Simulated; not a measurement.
# Ta: a relaxation

The equilibrium cell and energy of Ta in the structure given, which may be a polymorph.

Method: DFT PBE+D3(BJ), scalar-relativistic, plane waves, PAW.

**1. The system as given**

The structure is cubic, space group Im-3m (No. 229). Conventional cell: a = 3.310 Å, b = 3.310 Å, c = 3.310 Å, α = 90.00°, β = 90.00°, γ = 90.00°. Ta (site symmetry m-3m) has 8 Ta at 2.87 Å as nearest neighbours.

As a file:

```
Ta
1.0
    -1.65493    1.65493    1.65493
     1.65493   -1.65493    1.65493
     1.65493    1.65493   -1.65493
Ta
1
Direct
  0.00000 0.00000 0.00000
```

Source of the structure: the Materials Project (structure only).

**2. A first look at the start**

File input.yaml:

```yaml
crystal:
  lattice:
    - [-1.6549278069, 1.6549278069, 1.6549278069]
    - [1.6549278069, -1.6549278069, 1.6549278069]
    - [1.6549278069, 1.6549278069, -1.6549278069]
  atoms:
    - { symbol: Ta, position: [0.0, 0.0, 0.0] }
basis:
  ecutwfc: 420
kpoints:
  mp_grid: { grid: [8, 8, 8] }
hamiltonian:
  xc: pbe
  dispersion: d3bj
scf:
  occupations: { method: gaussian, width: 0.1 }
output:
  forces: true
  stress: true
  eigenvalues: true
```

The program printed:

```text
[... 30 lines left out ...]
SCF 1 converged in 6 iterations: F = -9932.932706 eV  dr2 = 3.00e-11
SCF converged after 6 iterations
Free energy (F): -9932.932706 eV
Harris-Foulkes:  -9932.932706 eV  (|F-HF|=1.82e-12)
Internal energy: -9932.928755 eV  (E = F + TS)
E sigma→0 (E₀):  -9932.930730 eV
Entropy (-TS):   -0.003951 eV (-3.951 meV/atom)
Fermi energy:    18.528501 eV
--- Per-component energies (eV) ---
  E_band       = -104.882565
  E_kinetic    = 365.909032
  E_local      = -551.727694  (includes V_loc(G=0)·N_el)
  E_nonlocal   = 15.026964
  E_hartree    = 191.493291
  E_xc         = -218.426841
  E_vxc        = -204.016945  (∫ρ·V_xc dr)
  E_paw        = -8396.689440  (= ΣΔE_a)
  E_vpaw       = -113.060640  (= ΣTr[D̂ρ^β])
  E_aug_tail   = 0.000127  (compensation charges beyond the density's cutoff)
  E_ewald      = -1337.856015
  E_disp       = -0.658178  (pairwise vdW)
  E_smearing   = -0.003951  (= −TS)
  E_closure    = 0.000000  (closes the sum)
  Σ components = -9932.932706   (vs F -9932.932706, Δ=0.00e0)
--- Forces (eV/Å), atoms counted from 1 ---
  atom   1  Ta     0.00000000     0.00000000     0.00000000
  max |Σ_I F_I| component: 1.95e-32 eV/Å
--- Stress (GPa, compression-positive) ---
       -6.402272      -0.000000       0.000000
       -0.000000      -6.402272      -0.000000
       -0.000000      -0.000000      -6.402272
  P = ⅓ Tr σ = -6.4023 GPa (-64.023 kbar)
--- Band table (eV; the first three rows and the last of 29) ---
  k-point 0: bands = ["-48.5509", "-14.5116", "-14.5116", "-14.5116", "10.6293", "19.2556", "19.2556", "19.2556", "22.5047", "22.5047", "33.0957"]
  k-point 1: bands = ["-48.5344", "-14.6930", "-14.5680", "-14.5125", "11.2973", "18.8376", "19.0763", "19.9289", "21.9728", "22.5176", "33.6228"]
  k-point 2: bands = ["-48.4946", "-15.1126", "-14.7015", "-14.5149", "12.9017", "17.9781", "18.4317", "21.8353", "21.9230", "22.6894", "33.3463"]
  k-point 28: bands = ["-48.3540", "-15.3166", "-15.3166", "-15.3166", "14.7429", "14.7429", "25.3155", "25.3155", "25.3155", "27.0573", "27.0573"]
```

Run time: 0.52 s. Hardware: 2 threads of an x86-64 CPU, shared host; peak memory 0.31 GiB.

Read-out: pressure -6.4 GPa, largest force 0.00 eV/Å, gap on this mesh none (metal). By this gap the next run takes a mesh of 18×18×18.

**3. Full relaxation**

input.yaml, as its differences from that of step 2:

```diff
@@ -10,3 +10,3 @@
 kpoints:
-  mp_grid: { grid: [8, 8, 8] }
+  mp_grid: { grid: [18, 18, 18] }
 hamiltonian:
@@ -20 +20,6 @@
   eigenvalues: true
+relax:
+  adjacent_minimum: "off"
+  f_tol: 0.005
+  max_steps: 80
+  cell: { stress_tol: 0.05 }
```

The program printed:

```text
Warning: RAYON_NUM_THREADS=2 ignored (pool sized by the plan → 2); use --threads N
Engine: dft, x86_64-unknown-linux-gnu
Pseudopotentials: kind: paw
Pseudopotential: Ta, paw, valence charge 13, recommended cutoff 420 eV (normal), Ta.paw
Functional definition: PBE
  parameter kappa = 0.804
  parameter beta = 0.06672455060314922
  exchange = pbe_x(kappa = kappa, mu = beta*pi^2/3)
  correlation = pbe_c(beta = beta)
Crystal: 1 atoms, lattice volume = 18.130 Å³
Basis set: ecut = 420 eV, 369 PW (Γ), exchange–correlation on 40×40×40 points (8 copies of the dense FFT grid, shifted against one another)
Bands: 11, of which v1, the nominal top of the filled ones, is band 7 counted from 1 (6 counted from 0)
Symmetry: 48 space group operations
Space group: Im-3m (ITA 229), of the structure as read, at distance tolerance 2.6e-5 Å
k-points: 195 of 5832
Non-local potential: Ta, projectors of the file, l = 0: 3, l = 1: 2, l = 2: 2, l = 3: 1
PAW form: soft (Blöchl's): semilocal exchange-correlation on the pseudo side does not see the compensation charge
PAW one-centre angular grid: Ta, 590 points (default); XC on 64 Gauss nodes
Initial density: superposition of atomic densities (neutral atoms: chi_scale 0, normalization atom), corrected by the library's trained network
Initial wavefunctions: pseudopotential atomic-orbital guess
Functional: x = pbe(κ = 0.804, μ = 0.2195149727645171), c = pbe(β = 0.06672455060314922)
SCF iter   1: F=—  HF=-9932.911912 eV  |F-HF|=—  |Δ(HF+E_count)|=         —  Δρ=2.09e-3  dr2=2.03e-4  ethr=1.77e-3  ⟨swp⟩=5.1  Hψ=12002  notcnv=0
preconditioner: auto → none  [metal: Δε(μ)=0.029 eV  Ē_g=8.257 eV  σ=0.100 eV  W_gap=0.16  n_scr=0 (ndim 8)  ℏωp=19.5 eV  f_vac=0.000  D(μ)=1.21/eV (n_scr^D=12)]
SCF iter   2: F=—  HF=-9932.911795 eV  |F-HF|=—  |Δ(HF+E_count)|=   1.18e-4  Δρ=9.91e-4  dr2=4.77e-5  ethr=1.56e-6  ⟨swp⟩=2.2  Hψ=4708  notcnv=0
SCF iter   3: F=—  HF=-9932.911867 eV  |F-HF|=—  |Δ(HF+E_count)|=   7.18e-5  Δρ=1.50e-4  dr2=9.57e-7  ethr=3.67e-7  ⟨swp⟩=2.1  Hψ=2566  notcnv=0
iter 4 did not close the SCF: its close was put off for the readings that it lacked (scf_convergence_deferred on its scf_iter line)
SCF iter   4: F=-9932.911867 eV  HF=-9932.911867 eV  |F-HF|=3.01e-8  |Δ(HF+E_count)|=   5.63e-7  Δρ=3.82e-5  dr2=7.49e-8  ethr=7.36e-9  ⟨swp⟩=2.0  Hψ=3322  notcnv=0
iter 5 did not close the SCF: its close was put off for the readings that it lacked (scf_convergence_deferred on its scf_iter line)
SCF iter   5: F=-9932.911867 eV  HF=-9932.911867 eV  |F-HF|=2.47e-9  |Δ(HF+E_count)|=   2.37e-8  Δρ=1.05e-5  dr2=5.40e-9  ethr=5.76e-10  ⟨swp⟩=1.0  Hψ=2085  notcnv=0
SCF iter   6: F=-9932.911867 eV  HF=-9932.911867 eV  |F-HF|=1.82e-12  |Δ(HF+E_count)|=   1.88e-9  Δρ=3.52e-7  dr2=1.16e-11  ethr=4.15e-11  ⟨swp⟩=2.8  Hψ=7248  notcnv=0
SCF 1 converged in 6 iterations: F = -9932.911867 eV  dr2 = 1.16e-11
relax step   1: F+E_penalty+E_count = -9932.91186721 eV  Δ(F+E_penalty+E_count) = +0.000e0 eV  max|allowed force component| = 0.000e0 eV/Å  Δτ_max = 0.0000 Å  P = -4.443 GPa  Ω = 18.130 Å³  (6 SCF iters, dr2 threshold 1.00e-7 eV, accepted)
Crystal: 1 atoms, lattice volume = 16.585 Å³
Basis set: ecut = 420 eV, 321 PW (Γ), exchange–correlation on 40×40×40 points (8 copies of the dense FFT grid, shifted against one another)
Initial density: handed on by an earlier stage of this run
Initial wavefunctions: those handed on with the density
iter 1 solved again at ethr=5.26e-6 eV; its pass at ethr=3.10e-3 eV (dr2=6.83e-4 eV) is discarded
SCF iter   1: F=—  HF=-9932.865358 eV  |F-HF|=—  |Δ(HF+E_count)|=         —  Δρ=2.51e-3  dr2=6.90e-4  ethr=5.26e-6  ⟨swp⟩=1.4  Hψ=16598  notcnv=0
preconditioner: auto → none  [metal: Δε(μ)=0.007 eV  Ē_g=9.022 eV  σ=0.100 eV  W_gap=0.04  n_scr=0 (ndim 8)  ℏωp=20.4 eV  f_vac=0.000  D(μ)=1.09/eV (n_scr^D=12)]
SCF iter   2: F=—  HF=-9932.865600 eV  |F-HF|=—  |Δ(HF+E_count)|=   2.42e-4  Δρ=9.52e-4  dr2=4.89e-5  ethr=5.26e-6  ⟨swp⟩=2.3  Hψ=2869  notcnv=0
SCF iter   3: F=—  HF=-9932.865757 eV  |F-HF|=—  |Δ(HF+E_count)|=   1.57e-4  Δρ=1.94e-4  dr2=1.34e-6  ethr=3.76e-7  ⟨swp⟩=2.0  Hψ=2608  notcnv=0
SCF iter   4: F=-9932.865765 eV  HF=-9932.865765 eV  |F-HF|=1.62e-9  |Δ(HF+E_count)|=   8.55e-6  Δρ=8.01e-6  dr2=7.01e-9  ethr=7.69e-10  ⟨swp⟩=6.8  Hψ=10837  notcnv=0
SCF 2 converged in 4 iterations: F = -9932.865765 eV  dr2 = 7.01e-9
relax step   2: F+E_penalty+E_count = -9932.86576546 eV  Δ(F+E_penalty+E_count) = +4.610e-2 eV  max|allowed force component| = 0.000e0 eV/Å  Δτ_max = 0.0000 Å  P = +15.632 GPa  Ω = 16.585 Å³  energy of the carried Pulay correction = +5.647e-4 eV  (4 SCF iters, dr2 threshold 1.00e-7 eV, rejected (line search))
Crystal: 1 atoms, lattice volume = 17.764 Å³
iter 1 solved again at ethr=4.29e-6 eV; its pass at ethr=3.10e-3 eV (dr2=5.58e-4 eV) is discarded
SCF iter   1: F=—  HF=-9932.917417 eV  |F-HF|=—  |Δ(HF+E_count)|=         —  Δρ=1.93e-3  dr2=4.60e-4  ethr=4.29e-6  ⟨swp⟩=2.2  Hψ=16511  notcnv=0
preconditioner: auto → none  [metal: Δε(μ)=0.001 eV  Ē_g=8.438 eV  σ=0.100 eV  W_gap=0.01  n_scr=0 (ndim 8)  ℏωp=19.7 eV  f_vac=0.000  D(μ)=1.20/eV (n_scr^D=12)]
SCF iter   2: F=—  HF=-9932.917559 eV  |F-HF|=—  |Δ(HF+E_count)|=   1.42e-4  Δρ=7.20e-4  dr2=2.87e-5  ethr=3.54e-6  ⟨swp⟩=2.4  Hψ=2962  notcnv=0
SCF iter   3: F=—  HF=-9932.917657 eV  |F-HF|=—  |Δ(HF+E_count)|=   9.78e-5  Δρ=1.64e-4  dr2=1.11e-6  ethr=2.21e-7  ⟨swp⟩=2.0  Hψ=2622  notcnv=0
SCF iter   4: F=—  HF=-9932.917664 eV  |F-HF|=—  |Δ(HF+E_count)|=   6.65e-6  Δρ=8.10e-6  dr2=9.00e-9  ethr=8.54e-9  ⟨swp⟩=2.4  Hψ=3051  notcnv=0
SCF iter   5: F=—  HF=-9932.917664 eV  |F-HF|=—  |Δ(HF+E_count)|=   2.31e-9  Δρ=9.08e-7  dr2=6.82e-11  ethr=6.92e-11  ⟨swp⟩=2.6  Hψ=3295  notcnv=0
SCF iter   6: F=-9932.917664 eV  HF=-9932.917664 eV  |F-HF|=3.64e-12  |Δ(HF+E_count)|=  1.82e-11  Δρ=4.41e-8  dr2=1.17e-13  ethr=1.00e-12  ⟨swp⟩=5.6  Hψ=7803  notcnv=0
SCF 3 converged in 6 iterations: F = -9932.917664 eV  dr2 = 1.17e-13
relax step   3: F+E_penalty+E_count = -9932.91766354 eV  Δ(F+E_penalty+E_count) = -5.796e-3 eV  max|allowed force component| = 0.000e0 eV/Å  Δτ_max = 0.0000 Å  P = -0.452 GPa  Ω = 17.764 Å³  energy of the carried Pulay correction = +1.295e-4 eV  (6 SCF iters, accepted)
Crystal: 1 atoms, lattice volume = 17.725 Å³
iter 1 solved again at ethr=9.61e-9 eV; its pass at ethr=3.10e-3 eV (dr2=1.25e-6 eV) is discarded
SCF iter   1: F=—  HF=-9932.917729 eV  |F-HF|=—  |Δ(HF+E_count)|=         —  Δρ=6.52e-5  dr2=5.46e-7  ethr=9.61e-9  ⟨swp⟩=2.5  Hψ=14708  notcnv=0
preconditioner: auto → none  [metal: Δε(μ)=0.008 eV  Ē_g=8.450 eV  σ=0.100 eV  W_gap=0.05  n_scr=0 (ndim 8)  ℏωp=19.7 eV  f_vac=0.000  D(μ)=1.20/eV (n_scr^D=12)]
SCF iter   2: F=-9932.917733 eV  HF=-9932.917733 eV  |F-HF|=8.13e-8  |Δ(HF+E_count)|=   3.32e-6  Δρ=2.45e-5  dr2=3.88e-8  ethr=7.69e-10  ⟨swp⟩=3.1  Hψ=8357  notcnv=0
SCF 4 converged in 2 iterations: F = -9932.917733 eV  dr2 = 3.88e-8
relax step   4: F+E_penalty+E_count = -9932.91773278 eV  Δ(F+E_penalty+E_count) = -6.924e-5 eV  max|allowed force component| = 0.000e0 eV/Å  Δτ_max = 0.0000 Å  P = -0.009 GPa  Ω = 17.725 Å³  energy of the carried Pulay correction = +1.432e-4 eV  (2 SCF iters, dr2 threshold 1.00e-7 eV, accepted)
Initial wavefunctions: pseudopotential atomic-orbital guess (no wavefunctions were taken with the density)
iter 1 solved again at ethr=4.58e-8 eV; its pass at ethr=3.10e-3 eV (dr2=5.95e-6 eV) is discarded
SCF iter   1: F=—  HF=-9932.917595 eV  |F-HF|=—  |Δ(HF+E_count)|=         —  Δρ=3.16e-5  dr2=4.52e-8  ethr=4.58e-8  ⟨swp⟩=3.1  Hψ=18001  notcnv=0
SCF iter   2: F=—  HF=-9932.917598 eV  |F-HF|=—  |Δ(HF+E_count)|=   3.90e-6  Δρ=1.52e-5  dr2=6.43e-9  ethr=3.48e-10  ⟨swp⟩=2.5  Hψ=3323  notcnv=0
SCF iter   3: F=—  HF=-9932.917598 eV  |F-HF|=—  |Δ(HF+E_count)|=   3.12e-8  Δρ=1.75e-6  dr2=2.08e-10  ethr=4.94e-11  ⟨swp⟩=3.0  Hψ=3427  notcnv=0
SCF iter   4: F=-9932.917598 eV  HF=-9932.917598 eV  |F-HF|=1.82e-12  |Δ(HF+E_count)|=  2.93e-10  Δρ=2.41e-7  dr2=2.36e-12  ethr=1.00e-12  ⟨swp⟩=4.0  Hψ=9443  notcnv=0
SCF 5 converged in 4 iterations: F = -9932.917598 eV  dr2 = 2.36e-12
relax step   5: F+E_penalty+E_count = -9932.91759844 eV  Δ(F+E_penalty+E_count) = +1.343e-4 eV  max|allowed force component| = 0.000e0 eV/Å  Δτ_max = 0.0000 Å  P = -0.019 GPa  Ω = 17.725 Å³  stress off target by 1.88e-2 GPa  SCF on the basis re-selected at this cell (its energy is not comparable with the rows above)  (4 SCF iters)
basis re-selected at this cell: Δ(F+E_penalty+E_count) = +1.343e-4 eV, ΔP = -0.010 GPa vs the last step (what re-selecting the basis moved, of the pressure what is left beyond the Pulay correction that the steps carried, after the strain that the cell walked since its last selection, with what the two solves' SCF thresholds leave and, on support functions, any second-order correction that the steps lacked; it is no measure of the basis error at this ecutwfc). This SCF's stress stands 1.88e-2 GPa from its target on what of the cell is left free (relax.cell.stress_tol is 5.00e-2 GPa) and its largest allowed force component is 0.00e0 eV/Å (relax.f_tol is 5.00e-3 eV/Å): within both
SCF converged after 4 iterations
Free energy (F): -9932.917598 eV
Harris-Foulkes:  -9932.917598 eV  (|F-HF|=1.82e-12)
Internal energy: -9932.911603 eV  (E = F + TS)
E sigma→0 (E₀):  -9932.914601 eV
Entropy (-TS):   -0.005995 eV (-5.995 meV/atom)
Fermi energy:    18.995785 eV
--- Per-component energies (eV) ---
  E_band       = -98.676584
  E_kinetic    = 366.816088
  E_local      = -538.310677  (includes V_loc(G=0)·N_el)
  E_nonlocal   = 15.104565
  E_hartree    = 187.685085
  E_xc         = -218.761045
  E_vxc        = -204.452466  (∫ρ·V_xc dr)
  E_paw        = -8396.808221  (= ΣΔE_a)
  E_vpaw       = -113.204408  (= ΣTr[D̂ρ^β])
  E_aug_tail   = 0.000148  (compensation charges beyond the density's cutoff)
  E_ewald      = -1347.963769
  E_disp       = -0.673775  (pairwise vdW)
  E_smearing   = -0.005995  (= −TS)
  E_closure    = 0.000000  (closes the sum)
  Σ components = -9932.917598   (vs F -9932.917598, Δ=0.00e0)
--- Forces (eV/Å), atoms counted from 1 ---
  atom   1  Ta     0.00000000    -0.00000000     0.00000000
  max |Σ_I F_I| component: 1.01e-31 eV/Å
--- Stress (GPa, compression-positive) ---
       -0.018805       0.000000      -0.000000
        0.000000      -0.018805      -0.000000
       -0.000000      -0.000000      -0.018805
  P = ⅓ Tr σ = -0.0188 GPa (-0.188 kbar)
--- Band table (eV; the first three rows and the last of 195) ---
  k-point 0: bands = ["-48.0456", "-13.9736", "-13.9736", "-13.9736", "11.0233", "19.7188", "19.7188", "19.7188", "23.0501", "23.0501", "33.6678"]
  k-point 1: bands = ["-48.0418", "-14.0144", "-13.9861", "-13.9738", "11.1638", "19.6261", "19.6930", "19.8573", "22.8951", "23.0498", "33.7966"]
  k-point 2: bands = ["-48.0311", "-14.1305", "-14.0220", "-13.9745", "11.5704", "19.3708", "19.5830", "20.2681", "22.5726", "23.0570", "34.1249"]
  k-point 194: bands = ["-47.8287", "-14.8360", "-14.8360", "-14.8360", "15.0816", "15.0816", "25.9584", "25.9584", "25.9584", "27.7370", "27.7370"]
--- Relaxed structure (4 steps of the walk, 3 accepted, 1 SCFs on fresh bases) ---
  F+E_penalty+E_count = -9932.91759844 eV   max|allowed force component| = 0.000e0 eV/Å   (the final SCF, on the basis selected at the relaxed cell)
  cell:  # Å, volume = 17.7252 Å³
    - [-1.642518271460198, 1.642518271460198, 1.642518271460198]
    - [1.642518271460198, -1.642518271460198, 1.642518271460198]
    - [1.642518271460198, 1.642518271460198, -1.642518271460198]
  atoms:
    - { symbol: Ta, position: [0.0, 0.0, 0.0] }
```

It took 7.3 s on 2 threads of an x86-64 CPU, shared host; peak memory 0.38 GiB.

Relaxation path:

| step | energy from step 1 (eV/cell) | largest force component (eV/Å) | pressure (GPa) | volume (Å³) |
| --- | --- | --- | --- | --- |
| 1 | 0.0000 | 0.0000 | -4.44 | 18.13 |
| 2 | 0.0461 | 0.0000 | 15.63 | 16.58 |
| 3 | -0.0058 | 0.0000 | -0.45 | 17.76 |
| 4 | -0.0059 | 0.0000 | -0.01 | 17.73 |
| 5 | -0.0057 | 0.0000 | -0.02 | 17.73 |

Step 1 is the start. Step 5 repeats the geometry before it on a plane-wave basis chosen anew for that cell, so its energy need not be comparable with the rows above. The walk judges its steps with a correction for the finite basis (Pulay term) that this column leaves out, so accepted steps can climb here and lower ones be refused.

Lengths and angles in the start's conventional setting:

|  | before | after | change |
| --- | --- | --- | --- |
| a (Å) | 3.310 | 3.285 | -0.7 % |
| b (Å) | 3.310 | 3.285 | -0.7 % |
| c (Å) | 3.310 | 3.285 | -0.7 % |
| volume (Å³/atom) | 18.13 | 17.73 | -2.2 % |
| shortest distance (Å) | 2.866 | 2.845 | -0.7 % |
| space group (0.01 Å) | Im-3m | Im-3m | same |

The run keeps the 48 symmetry operations of the start, so it could not have lowered the symmetry.

**4. Summary of results**

```
                      quantity                                                                      value
   relaxed cell (conventional)  a = 3.285 Å, b = 3.285 Å, c = 3.285 Å, α = 90.00°, β = 90.00°, γ = 90.00°
          space group (0.01 Å)                                                            Im-3m (No. 229)
                        volume                                                              17.73 Å³/atom
energy, smearing taken to zero                                                         -9932.9146 eV/atom
               gap on the mesh                                                               none (metal)
            remaining pressure                                                                  -0.02 GPa
```

What this shows: The cell shrank by 2.2 % in volume on relaxing. The mesh shows no gap. Spin-orbit coupling is left out for Ta.
